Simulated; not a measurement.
# GeH2 (singlet): BHLYP, wB97M-V, B2PLYP, RKS PBE0, RPA-PBE over a scan of the distance Ge1–H3, cc-pVTZ

How well do these functionals follow the top wave-function level for GeH2 (singlet) over a scan of the distance Ge1–H3?

The runs use an electronic-structure code, Gaussian basis; cc-pVTZ, all electrons in the functionals, frozen cores in the correlation of double hybrids and RPA.

Plan: BHLYP, wB97M-V, B2PLYP, RKS PBE0, RPA-PBE, at 1.421 Å; 1.594 Å; 1.750 Å; 2.214 Å; 2.917 Å; 4.410 Å.

**1. What is computed**

The geometry derives from a PBE0/def2-TZVP stationary point (not a proven minimum). One bond is set to the value named and the two fragments are kept rigid. No spin-orbit coupling is included. The filled d shell of Ge may be among the frozen orbitals whatever the setting's name suggests; the logs give the count.

3 atoms, charge 0, spin multiplicity 1.

Atoms are counted from 1 here; the program's logs count them from 0.

Bond lengths: Ge1–H2 1.594 Å, Ge1–H3 1.594 Å. Angles: H2–Ge1–H3 90.6°.

No dispersion term is added; wB97M-V holds VV10 nonlocal correlation.

The geometry shown and the zero of energy belong to the point 1.594 Å. The yardstick, FCI, and other wave-function levels (R restricted, U unrestricted, valence and pair active spaces) come from earlier runs.

**2. BHLYP, 1.421 Å**

Input file in.yaml:

```yaml
crystal:
  periodic: [false, false, false]
  atoms:
    - {symbol: Ge, position_ang: [0.000000, -0.028622, 0.001662]}
    - {symbol: H, position_ang: [0.000000, 1.092228, -1.131826]}
    - {symbol: H, position_ang: [0.000000, 0.970522, 1.012083]}
basis:
  gaussian: {orbitals: cc-pVTZ}
magnetization: {spin_polarized: true, initial_magnetization: 0}
hamiltonian: {xc: {name: BHLYP}}
```

Run with:

```console
> dft run in.yaml --threads 1 --pin off --events-out ev --progress --plain --max-ram 2513MiB --backend cpu
```

The program printed, shortened:

```text
Functional definition: BHLYP
  name "BHLYP"
  cite "Becke, J. Chem. Phys. 98, 1372 (1993) doi:10.1063/1.464304"
  cite "Becke, Phys. Rev. A 38, 3098 (1988) doi:10.1103/PhysRevA.38.3098"
  cite "Lee, Yang & Parr, Phys. Rev. B 37, 785 (1988) doi:10.1103/PhysRevB.37.785"
[...]
561 factors; their error is unknown
[...]
mean field -56549.47049468 eV, -2078.1547100715 hartree, gradient 1.4e-5 eV, S^2 0.000000; 1 other end points of the search recorded, 0 dependent functions left out
reference -56549.47062075 eV, -2078.1547147046 hartree; 17, 17 occupied and 54, 54 virtual orbitals, 561 factors
Total energy: -56549.47062075 eV, -2078.1547147046 hartree
```

Run time: 4.5 s. Hardware: 1 thread of AMD EPYC 7R13, shared host.

From the report: ⟨S²⟩ of the determinant 0.000 (pure singlet: 0.00).

**3. BHLYP, 1.594 Å**

Input file in.yaml:

```yaml
crystal:
  periodic: [false, false, false]
  atoms:
    - {symbol: Ge, position_ang: [0.000000, -0.030265, 0.000000]}
    - {symbol: H, position_ang: [0.000000, 1.090584, -1.133489]}
    - {symbol: H, position_ang: [0.000000, 1.090579, 1.133493]}
basis:
  gaussian: {orbitals: cc-pVTZ}
magnetization: {spin_polarized: true, initial_magnetization: 0}
hamiltonian: {xc: {name: BHLYP}}
```

Launched as before.

The program printed, shortened:

```text
Functional definition: BHLYP
  name "BHLYP"
  cite "Becke, J. Chem. Phys. 98, 1372 (1993) doi:10.1063/1.464304"
  cite "Becke, Phys. Rev. A 38, 3098 (1988) doi:10.1103/PhysRevA.38.3098"
  cite "Lee, Yang & Parr, Phys. Rev. B 37, 785 (1988) doi:10.1103/PhysRevB.37.785"
[...]
561 factors; their error is unknown
[...]
mean field -56549.70684408 eV, -2078.1633957520 hartree, gradient 1.2e-5 eV, S^2 0.000000; 1 other end points of the search recorded, 0 dependent functions left out
reference -56549.70697117 eV, -2078.1634004224 hartree; 17, 17 occupied and 54, 54 virtual orbitals, 561 factors
Total energy: -56549.70697117 eV, -2078.1634004224 hartree
```

It took 4.4 s on 1 thread of AMD EPYC 7R13, shared host.

From the report: ⟨S²⟩ of the determinant 0.000 (pure singlet: 0.00).

**4. BHLYP, 1.750 Å**

Input file in.yaml:

```yaml
crystal:
  periodic: [false, false, false]
  atoms:
    - {symbol: Ge, position_ang: [0.000000, -0.031746, -0.001497]}
    - {symbol: H, position_ang: [0.000000, 1.089104, -1.134985]}
    - {symbol: H, position_ang: [0.000000, 1.198728, 1.242864]}
basis:
  gaussian: {orbitals: cc-pVTZ}
magnetization: {spin_polarized: true, initial_magnetization: 0}
hamiltonian: {xc: {name: BHLYP}}
```

Launched as before.

The program printed, shortened:

```text
Functional definition: BHLYP
  name "BHLYP"
  cite "Becke, J. Chem. Phys. 98, 1372 (1993) doi:10.1063/1.464304"
  cite "Becke, Phys. Rev. A 38, 3098 (1988) doi:10.1103/PhysRevA.38.3098"
  cite "Lee, Yang & Parr, Phys. Rev. B 37, 785 (1988) doi:10.1103/PhysRevB.37.785"
[...]
561 factors; their error is unknown
[...]
mean field -56549.54926364 eV, -2078.1576047775 hartree, gradient 2.0e-5 eV, S^2 0.000000; 1 other end points of the search recorded, 0 dependent functions left out
reference -56549.54939166 eV, -2078.1576094821 hartree; 17, 17 occupied and 54, 54 virtual orbitals, 561 factors
Total energy: -56549.54939166 eV, -2078.1576094821 hartree
```

Wall time 4.1 s (1 thread of AMD EPYC 7R13, shared host).

From the report: ⟨S²⟩ of the determinant 0.000 (pure singlet: 0.00).

From 1.594 Å: +15.2 kJ/mol.

**5. BHLYP, 2.214 Å**

Input file in.yaml:

```yaml
crystal:
  periodic: [false, false, false]
  atoms:
    - {symbol: Ge, position_ang: [0.000000, -0.036150, -0.005951]}
    - {symbol: H, position_ang: [0.000000, 1.084700, -1.139439]}
    - {symbol: H, position_ang: [0.000000, 1.520575, 1.568343]}
basis:
  gaussian: {orbitals: cc-pVTZ}
magnetization: {spin_polarized: true, initial_magnetization: 0}
hamiltonian: {xc: {name: BHLYP}}
```

The command is unchanged.

The program printed, shortened:

```text
Functional definition: BHLYP
  name "BHLYP"
  cite "Becke, J. Chem. Phys. 98, 1372 (1993) doi:10.1063/1.464304"
  cite "Becke, Phys. Rev. A 38, 3098 (1988) doi:10.1103/PhysRevA.38.3098"
  cite "Lee, Yang & Parr, Phys. Rev. B 37, 785 (1988) doi:10.1103/PhysRevB.37.785"
[...]
561 factors; their error is unknown
[...]
mean field -56548.40533227 eV, -2078.1155660750 hartree, gradient 1.8e-5 eV, S^2 0.000000; 2 other end points of the search recorded, 0 dependent functions left out
reference -56548.40546467 eV, -2078.1155709406 hartree; 17, 17 occupied and 54, 54 virtual orbitals, 561 factors
Total energy: -56548.40546467 eV, -2078.1155709406 hartree
```

Wall time 2.9 s (1 thread of AMD EPYC 7R13, shared host).

From the report: ⟨S²⟩ of the determinant 0.000 (pure singlet: 0.00).

From 1.594 Å: +125.6 kJ/mol.

**6. BHLYP, 2.917 Å**

Input file in.yaml:

```yaml
crystal:
  periodic: [false, false, false]
  atoms:
    - {symbol: Ge, position_ang: [0.000000, -0.042824, -0.012700]}
    - {symbol: H, position_ang: [0.000000, 1.078026, -1.146188]}
    - {symbol: H, position_ang: [0.000000, 2.008200, 2.061472]}
basis:
  gaussian: {orbitals: cc-pVTZ}
magnetization: {spin_polarized: true, initial_magnetization: 0}
hamiltonian: {xc: {name: BHLYP}}
```

Launched as before.

The program printed, shortened:

```text
Functional definition: BHLYP
  name "BHLYP"
  cite "Becke, J. Chem. Phys. 98, 1372 (1993) doi:10.1063/1.464304"
  cite "Becke, Phys. Rev. A 38, 3098 (1988) doi:10.1103/PhysRevA.38.3098"
  cite "Lee, Yang & Parr, Phys. Rev. B 37, 785 (1988) doi:10.1103/PhysRevB.37.785"
[...]
561 factors; their error is unknown
[...]
mean field -56547.05893584 eV, -2078.0660869191 hartree, gradient 2.5e-6 eV, S^2 0.646196; 5 other end points of the search recorded, 0 dependent functions left out
reference -56547.05906949 eV, -2078.0660918307 hartree; 17, 17 occupied and 54, 54 virtual orbitals, 561 factors
Total energy: -56547.05906949 eV, -2078.0660918307 hartree
```

Run time: 7.5 s. Hardware: 1 thread of AMD EPYC 7R13, shared host.

From the report: ⟨S²⟩ of the determinant 0.646 (pure singlet: 0.00). The determinant is far from a pure spin state, so its energy mixes those of several spin states (harmless only where they are near-degenerate, as at dissociation).

From 1.594 Å: +255.5 kJ/mol.

**7. BHLYP, 4.410 Å**

Input file in.yaml:

```yaml
crystal:
  periodic: [false, false, false]
  atoms:
    - {symbol: Ge, position_ang: [0.000000, -0.056997, -0.027033]}
    - {symbol: H, position_ang: [0.000000, 1.063853, -1.160521]}
    - {symbol: H, position_ang: [0.000000, 3.043797, 3.108756]}
basis:
  gaussian: {orbitals: cc-pVTZ}
magnetization: {spin_polarized: true, initial_magnetization: 0}
hamiltonian: {xc: {name: BHLYP}}
```

Same command.

The program printed, shortened:

```text
Functional definition: BHLYP
  name "BHLYP"
  cite "Becke, J. Chem. Phys. 98, 1372 (1993) doi:10.1063/1.464304"
  cite "Becke, Phys. Rev. A 38, 3098 (1988) doi:10.1103/PhysRevA.38.3098"
  cite "Lee, Yang & Parr, Phys. Rev. B 37, 785 (1988) doi:10.1103/PhysRevB.37.785"
[...]
561 factors; their error is unknown
[...]
mean field -56546.61877300 eV, -2078.0499112330 hartree, gradient 7.0e-6 eV, S^2 0.994147; 6 other end points of the search recorded, 0 dependent functions left out
reference -56546.61891936 eV, -2078.0499166115 hartree; 17, 17 occupied and 54, 54 virtual orbitals, 561 factors
Total energy: -56546.61891936 eV, -2078.0499166115 hartree
```

Wall time 13 s (1 thread of AMD EPYC 7R13, shared host).

From the report: ⟨S²⟩ of the determinant 0.994 (pure singlet: 0.00). The determinant is far from a pure spin state, so its energy mixes those of several spin states (harmless only where they are near-degenerate, as at dissociation).

From 1.594 Å: +298.0 kJ/mol.

**8. wB97M-V, 1.421 Å**

Input file in.yaml:

```yaml
crystal:
  periodic: [false, false, false]
  atoms:
    - {symbol: Ge, position_ang: [0.000000, -0.028622, 0.001662]}
    - {symbol: H, position_ang: [0.000000, 1.092228, -1.131826]}
    - {symbol: H, position_ang: [0.000000, 0.970522, 1.012083]}
basis:
  gaussian: {orbitals: cc-pVTZ}
magnetization: {spin_polarized: true, initial_magnetization: 0}
hamiltonian: {xc: {name: wB97M-V}}
output: {orbitals: {seedname: orbitals}}
```

The command is unchanged.

The program printed, shortened:

```text
Functional definition: wB97M-V
  name "wB97M-V"
  cite "Mardirossian & Head-Gordon, J. Chem. Phys. 144, 214110 (2016) doi:10.1063/1.4952647"
  cite "Becke, J. Chem. Phys. 107, 8554 (1997) doi:10.1063/1.475007"
  cite "Vydrov & Van Voorhis, J. Chem. Phys. 133, 244103 (2010) doi:10.1063/1.3521275"
  # Of w^i u^j: cxij and so on, Table III.
[...]
  gx(w, u) = 1 - cx + cx01*u + cx10*w
[...]
      + integral(e_c_pw_mod_opposite_spin*gos(b97_w_opposite, b97_u_opposite)) + vv10(b, c)
527 factors; their error is unknown
113 factors; integrals over basis functions are off by at most 1.5e-5 eV
[...]
mean field -56546.64866130 eV, -2078.0510096077 hartree, gradient 2.6e-5 eV, S^2 0.000000; 1 other end points of the search recorded, 0 dependent functions left out
reference -56546.64869656 eV, -2078.0510109034 hartree; 17, 17 occupied and 54, 54 virtual orbitals, 527 factors
Total energy: -56546.64869656 eV, -2078.0510109034 hartree
```

Wall time 18 s (1 thread of AMD EPYC 7R13, shared host); peak memory 0.27 GiB.

From the report: ⟨S²⟩ of the determinant 0.000 (pure singlet: 0.00).

**9. wB97M-V, 1.594 Å**

Input file in.yaml:

```yaml
crystal:
  periodic: [false, false, false]
  atoms:
    - {symbol: Ge, position_ang: [0.000000, -0.030265, 0.000000]}
    - {symbol: H, position_ang: [0.000000, 1.090584, -1.133489]}
    - {symbol: H, position_ang: [0.000000, 1.090579, 1.133493]}
basis:
  gaussian: {orbitals: cc-pVTZ}
magnetization: {spin_polarized: true, initial_magnetization: 0}
hamiltonian: {xc: {name: wB97M-V}}
output: {orbitals: {seedname: orbitals}}
```

Launched as before.

The program printed, shortened:

```text
Functional definition: wB97M-V
  name "wB97M-V"
  cite "Mardirossian & Head-Gordon, J. Chem. Phys. 144, 214110 (2016) doi:10.1063/1.4952647"
  cite "Becke, J. Chem. Phys. 107, 8554 (1997) doi:10.1063/1.475007"
  cite "Vydrov & Van Voorhis, J. Chem. Phys. 133, 244103 (2010) doi:10.1063/1.3521275"
  # Of w^i u^j: cxij and so on, Table III.
[...]
  gx(w, u) = 1 - cx + cx01*u + cx10*w
[...]
      + integral(e_c_pw_mod_opposite_spin*gos(b97_w_opposite, b97_u_opposite)) + vv10(b, c)
527 factors; their error is unknown
114 factors; integrals over basis functions are off by at most 1.9e-5 eV
[...]
mean field -56546.88552428 eV, -2078.0597141618 hartree, gradient 5.3e-5 eV, S^2 0.000000; 1 other end points of the search recorded, 0 dependent functions left out
reference -56546.88555963 eV, -2078.0597154607 hartree; 17, 17 occupied and 54, 54 virtual orbitals, 527 factors
Total energy: -56546.88555963 eV, -2078.0597154607 hartree
```

Run time: 11 s. Hardware: 1 thread of AMD EPYC 7R13, shared host.

From the report: ⟨S²⟩ of the determinant 0.000 (pure singlet: 0.00).

**10. wB97M-V, 1.750 Å**

Input file in.yaml:

```yaml
crystal:
  periodic: [false, false, false]
  atoms:
    - {symbol: Ge, position_ang: [0.000000, -0.031746, -0.001497]}
    - {symbol: H, position_ang: [0.000000, 1.089104, -1.134985]}
    - {symbol: H, position_ang: [0.000000, 1.198728, 1.242864]}
basis:
  gaussian: {orbitals: cc-pVTZ}
magnetization: {spin_polarized: true, initial_magnetization: 0}
hamiltonian: {xc: {name: wB97M-V}}
output: {forces: true, orbitals: {seedname: orbitals}}
```

Same command.

The program printed, shortened:

```text
Functional definition: wB97M-V
  name "wB97M-V"
  cite "Mardirossian & Head-Gordon, J. Chem. Phys. 144, 214110 (2016) doi:10.1063/1.4952647"
  cite "Becke, J. Chem. Phys. 107, 8554 (1997) doi:10.1063/1.475007"
  cite "Vydrov & Van Voorhis, J. Chem. Phys. 133, 244103 (2010) doi:10.1063/1.3521275"
  # Of w^i u^j: cxij and so on, Table III.
[...]
  gx(w, u) = 1 - cx + cx01*u + cx10*w
[...]
reference -56546.73225376 eV, -2078.0540815740 hartree; 17, 17 occupied and 54, 54 virtual orbitals, 527 factors
Total energy: -56546.73225376 eV, -2078.0540815740 hartree
Atom 0 at     0.000000    -0.031746    -0.001497 Å, force    -0.000000     1.227077     1.074344 eV/Å
Atom 1 at     0.000000     1.089104    -1.134985 Å, force    -0.000000    -0.080944     0.114156 eV/Å
Atom 2 at     0.000000     1.198728     1.242864 Å, force    -0.000000    -1.146133    -1.188500 eV/Å
Dipole moment:    -0.000000    -0.105003    -0.071457 e Å
```

Wall time 11 s (1 thread of AMD EPYC 7R13, shared host).

From the report: ⟨S²⟩ of the determinant 0.000 (pure singlet: 0.00).

From 1.594 Å: +14.8 kJ/mol.

**11. wB97M-V, 2.214 Å**

Input file in.yaml:

```yaml
crystal:
  periodic: [false, false, false]
  atoms:
    - {symbol: Ge, position_ang: [0.000000, -0.036150, -0.005951]}
    - {symbol: H, position_ang: [0.000000, 1.084700, -1.139439]}
    - {symbol: H, position_ang: [0.000000, 1.520575, 1.568343]}
basis:
  gaussian: {orbitals: cc-pVTZ}
magnetization: {spin_polarized: true, initial_magnetization: 0}
hamiltonian: {xc: {name: wB97M-V}}
output: {forces: true, orbitals: {seedname: orbitals}}
```

Same command.

The program printed, shortened:

```text
Functional definition: wB97M-V
  name "wB97M-V"
  cite "Mardirossian & Head-Gordon, J. Chem. Phys. 144, 214110 (2016) doi:10.1063/1.4952647"
  cite "Becke, J. Chem. Phys. 107, 8554 (1997) doi:10.1063/1.475007"
  cite "Vydrov & Van Voorhis, J. Chem. Phys. 133, 244103 (2010) doi:10.1063/1.3521275"
  # Of w^i u^j: cxij and so on, Table III.
[...]
  gx(w, u) = 1 - cx + cx01*u + cx10*w
[...]
reference -56545.60557016 eV, -2078.0126767153 hartree; 17, 17 occupied and 54, 54 virtual orbitals, 527 factors
Total energy: -56545.60557016 eV, -2078.0126767153 hartree
Atom 0 at     0.000000    -0.036150    -0.005951 Å, force     0.000000     1.919385     1.815775 eV/Å
Atom 1 at     0.000000     1.084700    -1.139439 Å, force    -0.000000    -0.048993     0.143108 eV/Å
Atom 2 at     0.000000     1.520575     1.568343 Å, force     0.000000    -1.870392    -1.958884 eV/Å
Dipole moment:    -0.000000    -0.303657    -0.289778 e Å
```

Run time: 9 s. Hardware: 1 thread of AMD EPYC 7R13, shared host.

From the report: ⟨S²⟩ of the determinant 0.000 (pure singlet: 0.00).

From 1.594 Å: +123.5 kJ/mol.

(Continued in part 2 of 3.)
